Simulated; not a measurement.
# Rb2W3SeO12: structure and electronic properties

Aim: for Rb2W3SeO12, relax cell and atoms.

Program: an electronic-structure code. Level of theory: DFT PBE, scalar-relativistic, plane waves, PAW. These are calculated values, not measurements.

**Experimental background.**

“Structural characterization of quaternary selenites of tungsten(VI), A 2W3SeO12 (A = NH4, Cs, Rb, K or Tl)”, 2021, pmc:8025859 reports, for a bulk crystal of Rb2W3SeO12 at 293 K: lattice constant a 7.238 ± 0.0001 Å; lattice constant c 12.1115 ± 0.0003 Å.

The results are compared with them further down.

### Step 1. The structure to begin with

It takes space group P6_3 (No. 173, hexagonal). The conventional cell has a = 7.264 Å, b = 7.264 Å, c = 12.159 Å, α = 90.00°, β = 90.00°, γ = 120.00°. Around Rb (site symmetry 3) lie 6 O at 3.00 to 3.33 Å. Around Rb (site symmetry 3) lie 6 O at 2.89 to 3.03 Å. W (site symmetry 1) is surrounded by 6 O at 1.74 to 2.17 Å. Se (site symmetry 3) has 3 O at 1.72 Å as nearest neighbours. Around O (site symmetry 1) lie 1 Se at 1.72 Å and 1 W at 2.17 Å. O (site symmetry 1) has 2 W at 1.89 to 1.99 Å as nearest neighbours. Around O (site symmetry 1) lie 1 W at 1.74 Å. O (site symmetry 1) has 2 W at 1.87 to 1.98 Å as nearest neighbours.

Coordinates:

```
CELL_PARAMETERS angstrom
7.26384 0.00000 0.00000
-3.63192 6.29067 0.00000
0.00000 0.00000 12.15948
ATOMIC_POSITIONS crystal
Rb 0.33333 0.66667 0.05159
Rb 0.66667 0.33333 0.55159
Rb 0.33333 0.66667 0.42988
Rb 0.66667 0.33333 0.92988
W 0.81476 0.15406 0.26307
W 0.33930 0.18524 0.26307
W 0.18524 0.84594 0.76307
W 0.84594 0.66070 0.26307
W 0.66070 0.81476 0.76307
W 0.15406 0.33930 0.76307
Se 0.00000 0.00000 0.49513
Se 0.00000 0.00000 0.99513
O 0.87537 0.12273 0.43458
O 0.24736 0.12463 0.43458
O 0.12463 0.87727 0.93458
O 0.87727 0.75264 0.43458
O 0.75264 0.87537 0.93458
O 0.12273 0.24736 0.93458
O 0.54043 0.08817 0.30877
O 0.54773 0.45957 0.30877
O 0.45957 0.91183 0.80877
O 0.91183 0.45227 0.30877
O 0.45227 0.54043 0.80877
O 0.08817 0.54773 0.80877
O 0.79373 0.19703 0.12419
O 0.40330 0.20627 0.12419
O 0.20627 0.80297 0.62419
O 0.80297 0.59670 0.12419
O 0.59670 0.79373 0.62419
O 0.19703 0.40330 0.62419
O 0.12125 0.24968 0.25184
O 0.12844 0.87875 0.25184
O 0.87875 0.75032 0.75184
O 0.75032 0.87156 0.25184
O 0.87156 0.12125 0.75184
O 0.24968 0.12844 0.75184
```

Source of the structure: the Materials Project (structure only).

### Step 2. A first look at the start

Input file input.yaml:

```yaml
crystal:
  lattice:
    - [7.263843962, 0.0, 0.0]
    - [-3.631921981, 6.2906734002, 0.0]
    - [0.0, 0.0, 12.15947548]
  atoms:
    - { symbol: Rb, position: [0.33333333, 0.66666667, 0.05159393] }
    - { symbol: Rb, position: [0.66666667, 0.33333333, 0.55159393] }
    - { symbol: Rb, position: [0.33333333, 0.66666667, 0.4298787] }
    - { symbol: Rb, position: [0.66666667, 0.33333333, 0.9298787] }
    - { symbol: W, position: [0.814758, 0.15405808, 0.26306714] }
    - { symbol: W, position: [0.33930008, 0.185242, 0.26306714] }
    - { symbol: W, position: [0.185242, 0.84594192, 0.76306714] }
    - { symbol: W, position: [0.84594192, 0.66069992, 0.26306714] }
    - { symbol: W, position: [0.66069992, 0.814758, 0.76306714] }
    - { symbol: W, position: [0.15405808, 0.33930008, 0.76306714] }
    - { symbol: Se, position: [0.0, 0.0, 0.49512874] }
    - { symbol: Se, position: [0.0, 0.0, 0.99512874] }
    - { symbol: O, position: [0.87537246, 0.12272773, 0.43457884] }
    - { symbol: O, position: [0.24735527, 0.12462754, 0.43457884] }
    - { symbol: O, position: [0.12462754, 0.87727227, 0.93457884] }
    - { symbol: O, position: [0.87727227, 0.75264473, 0.43457884] }
    - { symbol: O, position: [0.75264473, 0.87537246, 0.93457884] }
    - { symbol: O, position: [0.12272773, 0.24735527, 0.93457884] }
    - { symbol: O, position: [0.5404342, 0.08816867, 0.3087656] }
    - { symbol: O, position: [0.54773447, 0.4595658, 0.3087656] }
    - { symbol: O, position: [0.4595658, 0.91183133, 0.8087656] }
    - { symbol: O, position: [0.91183133, 0.45226553, 0.3087656] }
    - { symbol: O, position: [0.45226553, 0.5404342, 0.8087656] }
    - { symbol: O, position: [0.08816867, 0.54773447, 0.8087656] }
    - { symbol: O, position: [0.7937349, 0.19703251, 0.12418573] }
    - { symbol: O, position: [0.40329761, 0.2062651, 0.12418573] }
    - { symbol: O, position: [0.2062651, 0.80296749, 0.62418573] }
    - { symbol: O, position: [0.80296749, 0.59670239, 0.12418573] }
    - { symbol: O, position: [0.59670239, 0.7937349, 0.62418573] }
    - { symbol: O, position: [0.19703251, 0.40329761, 0.62418573] }
    - { symbol: O, position: [0.1212452, 0.24968271, 0.25183624] }
    - { symbol: O, position: [0.12843751, 0.8787548, 0.25183624] }
    - { symbol: O, position: [0.8787548, 0.75031729, 0.75183624] }
    - { symbol: O, position: [0.75031729, 0.87156249, 0.25183624] }
    - { symbol: O, position: [0.87156249, 0.1212452, 0.75183624] }
    - { symbol: O, position: [0.24968271, 0.12843751, 0.75183624] }
basis:
  ecutwfc: 420
kpoints:
  mp_grid: { grid: [3, 3, 2] }
hamiltonian:
  xc: pbe
scf:
  occupations: { method: gaussian, width: 0.1 }
output:
  forces: true
  stress: true
  eigenvalues: true
```

On the command line:

```bash
> dft run input.yaml --threads 8 --pin off --max-ram 22528MiB --backend cpu --events-out ev --progress --plain --runs-dir out
```

The program printed:

```text
Warning: RAYON_NUM_THREADS=8 ignored (pool sized by the plan → 8); use --threads N
Engine: dft, aarch64-unknown-linux-gnu
Pseudopotentials: kind: paw
Pseudopotential: Rb, paw, valence charge 9, recommended cutoff 420 eV (normal), Rb.paw
Pseudopotential: W, paw, valence charge 14, recommended cutoff 420 eV (normal), W.paw
Pseudopotential: Se, paw, valence charge 16, recommended cutoff 420 eV (normal), Se.paw
Pseudopotential: O, paw, valence charge 6, recommended cutoff 420 eV (normal), O.paw
Functional definition: PBE
  parameter kappa = 0.804
  parameter beta = 0.06672455060314922
  exchange = pbe_x(kappa = kappa, mu = beta*pi^2/3)
  correlation = pbe_c(beta = beta)
Crystal: 36 atoms, lattice volume = 555.621 Å³
Basis set: ecut = 420 eV, 10853 PW (Γ), exchange–correlation on 100×100×180 points (8 copies of the dense FFT grid, shifted against one another)
Bands: 184, of which v1, the nominal top of the filled ones, is band 148 counted from 1 (147 counted from 0)
Symmetry: 6 space group operations
Space group: P63 (ITA 173), of the structure as read, at distance tolerance 8.2e-5 Å
k-points: 6 of 18
Non-local potential: Rb, projectors of the file, l = 0: 3, l = 1: 2, l = 2: 2
Non-local potential: W, projectors of the file, l = 0: 3, l = 1: 2, l = 2: 2, l = 3: 1
Non-local potential: Se, projectors of the file, l = 0: 2, l = 1: 2, l = 2: 3, l = 3: 1
Non-local potential: O, projectors of the file, l = 0: 2, l = 1: 2, l = 2: 1
PAW form: soft (Blöchl's): semilocal exchange-correlation on the pseudo side does not see the compensation charge
PAW one-centre angular grid: Rb, 110 points (default); XC on 64 Gauss nodes
PAW one-centre angular grid: W, 590 points (default); XC on 64 Gauss nodes
PAW one-centre angular grid: Se, 590 points (default); XC on 64 Gauss nodes
PAW one-centre angular grid: O, 110 points (default); XC on 64 Gauss nodes
Initial density: superposition of atomic densities (neutral atoms: chi_scale 0, normalization atom), corrected by the library's trained network
Initial wavefunctions: pseudopotential atomic-orbital guess
Functional: x = pbe(κ = 0.804, μ = 0.2195149727645171), c = pbe(β = 0.06672455060314922)
SCF iter   1: F=—  HF=-99946.960400 eV  |F-HF|=—  |Δ(HF+E_count)|=         —  Δρ=3.91e-3  dr2=1.28e-1  ethr=1.77e-3  ⟨swp⟩=5.3  Hψ=4474  notcnv=0  defer=49
preconditioner: auto → Resta (q_TF=auto, 2.456 Å⁻¹)  ε∞=4.4  [insulator: Δε(μ)=2.844 eV  Ē_g=12.908 eV  σ=0.100 eV  W_gap=1.00  n_scr=134 (ndim 8)  ℏωp=23.8 eV  f_vac=0.136  D(μ)=0.00/eV (n_scr^D=0)  ε∞_Penn≈4.4]
SCF iter   2: F=—  HF=-99946.939258 eV  |F-HF|=—  |Δ(HF+E_count)|=   2.11e-2  Δρ=2.13e-3  dr2=2.77e-2  ethr=4.31e-5  ⟨swp⟩=2.0  Hψ=1607  notcnv=0  defer=51
SCF iter   3: F=—  HF=-99946.935683 eV  |F-HF|=—  |Δ(HF+E_count)|=   3.57e-3  Δρ=9.70e-4  dr2=1.09e-2  ethr=9.36e-6  ⟨swp⟩=2.0  Hψ=1580  notcnv=0
automatic band count: iteration 3 solves 172 bands in place of 184: the levels show a gap, and the empty bands left out lie too high to hold charge; the band table lists the bands solved (type scf.n_extra_bands for more)
SCF iter   4: F=—  HF=-99946.934114 eV  |F-HF|=—  |Δ(HF+E_count)|=   1.57e-3  Δρ=6.01e-4  dr2=2.60e-3  ethr=3.67e-6  ⟨swp⟩=2.0  Hψ=1353  notcnv=0
SCF iter   5: F=—  HF=-99946.933867 eV  |F-HF|=—  |Δ(HF+E_count)|=   2.47e-4  Δρ=3.00e-4  dr2=6.32e-4  ethr=8.79e-7  ⟨swp⟩=2.0  Hψ=1482  notcnv=0
SCF iter   6: F=—  HF=-99946.933874 eV  |F-HF|=—  |Δ(HF+E_count)|=   6.58e-6  Δρ=1.15e-4  dr2=1.09e-4  ethr=2.13e-7  ⟨swp⟩=2.0  Hψ=1283  notcnv=0
SCF iter   7: F=—  HF=-99946.933908 eV  |F-HF|=—  |Δ(HF+E_count)|=   3.46e-5  Δρ=5.32e-5  dr2=2.38e-5  ethr=3.67e-8  ⟨swp⟩=2.2  Hψ=1772  notcnv=0
SCF iter   8: F=—  HF=-99946.933151 eV  |F-HF|=—  |Δ(HF+E_count)|=   7.58e-4  Δρ=2.31e-5  dr2=3.88e-6  ethr=8.03e-9  ⟨swp⟩=2.0  Hψ=1476  notcnv=0
SCF iter   9: F=—  HF=-99946.933152 eV  |F-HF|=—  |Δ(HF+E_count)|=   1.09e-6  Δρ=9.84e-6  dr2=6.13e-7  ethr=1.31e-9  ⟨swp⟩=2.0  Hψ=1772  notcnv=0
SCF iter  10: F=—  HF=-99946.933152 eV  |F-HF|=—  |Δ(HF+E_count)|=   2.83e-7  Δρ=6.98e-6  dr2=2.79e-7  ethr=2.07e-10  ⟨swp⟩=2.0  Hψ=1568  notcnv=0
SCF iter  11: F=-99946.933152 eV  HF=-99946.933152 eV  |F-HF|=3.57e-9  |Δ(HF+E_count)|=   7.71e-9  Δρ=2.53e-6  dr2=3.88e-8  ethr=3.38e-11  ⟨swp⟩=9.3  Hψ=4835  notcnv=0
SCF 1 converged in 11 iterations: F = -99946.933152 eV  dr2 = 3.88e-8
SCF converged after 11 iterations
Free energy (F): -99946.933152 eV
Harris-Foulkes:  -99946.933152 eV  (|F-HF|=3.57e-9)
Internal energy: -99946.933152 eV  (E = F + TS)
E sigma→0 (E₀):  -99946.933152 eV
Fermi energy:    7.097017 eV
--- Per-component energies (eV) ---
  E_band       = -3205.277578
  E_kinetic    = 7884.339757
  E_local      = -29504.615839  (includes V_loc(G=0)·N_el)
  E_nonlocal   = 656.576632
  E_hartree    = 11750.486852
  E_xc         = -4090.468740
  E_vxc        = -4417.824131  (∫ρ·V_xc dr)
  E_paw        = -69466.079543  (= ΣΔE_a)
  E_vpaw       = -1324.780336  (= ΣTr[D̂ρ^β])
  E_aug_tail   = 0.056999  (compensation charges beyond the density's cutoff)
  E_ewald      = -17177.229271
  E_smearing   = -0.000000  (= −TS)
  E_closure    = 0.000000  (closes the sum)
  Σ components = -99946.933152   (vs F -99946.933152, Δ=0.00e0)
--- Forces (eV/Å), atoms counted from 1 ---
  atom   1  Rb    -0.00000000     0.00000000     0.02080352
  atom   2  Rb     0.00000000    -0.00000000     0.02080352
  atom   3  Rb    -0.00000000    -0.00000000     0.01783728
  atom   4  Rb     0.00000000     0.00000000     0.01783728
  atom   5  W     -0.02424377    -0.05772805     0.02175609
  atom   6  W     -0.03787207     0.04985975     0.02175609
  atom   7  W      0.02424377     0.05772805     0.02175609
  atom   8  W      0.06211585     0.00786830     0.02175609
  atom   9  W      0.03787207    -0.04985975     0.02175609
  atom  10  W     -0.06211585    -0.00786830     0.02175609
  atom  11  Se     0.00000000     0.00000000     0.44164199
  atom  12  Se     0.00000000    -0.00000000     0.44164199
  atom  13  O     -0.34098431     0.18725105    -0.02285800
  atom  14  O      0.33265632     0.20167555    -0.02285800
  atom  15  O      0.34098431    -0.18725105    -0.02285800
  atom  16  O      0.00832799    -0.38892660    -0.02285800
  atom  17  O     -0.33265632    -0.20167555    -0.02285800
  atom  18  O     -0.00832799     0.38892660    -0.02285800
  atom  19  O      0.00351178    -0.07528644     0.04851654
  atom  20  O     -0.06695586     0.03460193     0.04851654
  atom  21  O     -0.00351178     0.07528644     0.04851654
  atom  22  O      0.06344408     0.04068451     0.04851654
  atom  23  O      0.06695586    -0.03460193     0.04851654
  atom  24  O     -0.06344408    -0.04068451     0.04851654
  atom  25  O     -0.02469293     0.01502345    -0.16150998
  atom  26  O      0.02535715     0.01387298    -0.16150998
  atom  27  O      0.02469293    -0.01502345    -0.16150998
  atom  28  O     -0.00066422    -0.02889643    -0.16150998
  atom  29  O     -0.02535715    -0.01387298    -0.16150998
  atom  30  O      0.00066422     0.02889643    -0.16150998
  atom  31  O      0.01585500     0.05993034    -0.04600523
  atom  32  O      0.04397370    -0.04369600    -0.04600523
  atom  33  O     -0.01585500    -0.05993034    -0.04600523
  atom  34  O     -0.05982870    -0.01623434    -0.04600523
  atom  35  O     -0.04397370     0.04369600    -0.04600523
  atom  36  O      0.05982870     0.01623434    -0.04600523
  max |Σ_I F_I| component: 3.79e-5 eV/Å
--- Stress (GPa, compression-positive) ---
        3.233461      -0.000000       0.000000
        0.000000       3.233461      -0.000000
        0.000000      -0.000000       3.131774
  P = ⅓ Tr σ = 3.1996 GPa (31.996 kbar)
--- Band table (eV; the first three rows and the last of 6) ---
  k-point 0: bands = ["-68.5116", "-68.5116", "-68.5095", "-68.5095", "-68.5095", "-68.5095", "-42.7777", "-42.7777", "-42.7777", "-42.7777", "-42.6356", "-42.6356", "-42.6356", "-42.6356", "-42.5792", "-42.5792", "-32.8835", "-32.8835", "-32.8757", "-32.8757", "-32.8757", "-32.8757", "-32.8485", "-32.8485", "-32.8329", "-32.8329", "-32.8329", "-32.8329", "-32.7885", "-32.7885", "-32.7536", "-32.7536", "-32.7536", "-32.7536", "-18.8500", "-18.8498", "-18.2303", "-18.2300", "-13.8997", "-13.8677", "-12.3411", "-12.3163", "-11.9044", "-11.9044", "-11.8905", "-11.8905", "-11.4487", "-11.4487", "-11.4093", "-11.4093", "-10.7376", "-10.7277", "-10.7264", "-10.6861", "-10.6779", "-10.6779", "-10.6765", "-10.6765", "-10.4486", "-10.4486", "-10.3754", "-10.3754", "-4.4834", "-4.3980", "-2.9728", "-2.9532", "-2.9448", "-2.9448", "-2.9352", "-2.9352", "-2.3933", "-2.3933", "-2.3861", "-2.3861", "-2.3851", "-2.3817", "-0.5724", "-0.5695", "-0.5524", "-0.5524", "-0.5414", "-0.5414", "0.1779", "0.1779", "0.2869", "0.2946", "0.3061", "0.3061", "0.4531", "1.0914", "1.3098", "1.3098", "1.4210", "1.4210", "1.6105", "2.0011", "2.2011", "2.5544", "2.6019", "2.6263", "2.6263", "2.6919", "2.6919", "2.7816", "2.7816", "3.0555", "3.1024", "3.1024", "3.2967", "3.3662", "3.4107", "3.4107", "3.4153", "3.4153", "3.5629", "3.5794", "3.7065", "3.7065", "3.7237", "3.7237", "3.7764", "3.7842", "3.9168", "3.9168", "4.0420", "4.0420", "4.2647", "4.2647", "4.3101", "4.3101", "4.5498", "4.5498", "4.5862", "4.5862", "4.6258", "4.7928", "4.7928", "4.8803", "4.9607", "4.9607", "5.1782", "5.1782", "5.1827", "5.1827", "5.2888", "5.3913", "5.5400", "5.6469", "8.4969", "8.4969", "8.5095", "8.5095", "9.5616", "9.5934", "9.5934", "9.6727", "9.6727", "9.6747", "9.8992", "9.9835", "10.2169", "10.2169", "10.3432", "10.3432", "10.6542", "10.7293", "11.4998", "11.6087", "11.6087", "12.0628", "12.0628", "12.0788"]
[... 3 lines left out ...]
```

It took 11 s on 8 threads of Arm Neoverse V2, shared host; peak memory 2.6 GiB.

The probe gives pressure 3.2 GPa, largest force 0.44 eV/Å, gap on this mesh 2.69 eV. By this gap the next run takes a mesh of 6×6×2 and a smearing of 0.02 eV.

[end of part 1 of 2]
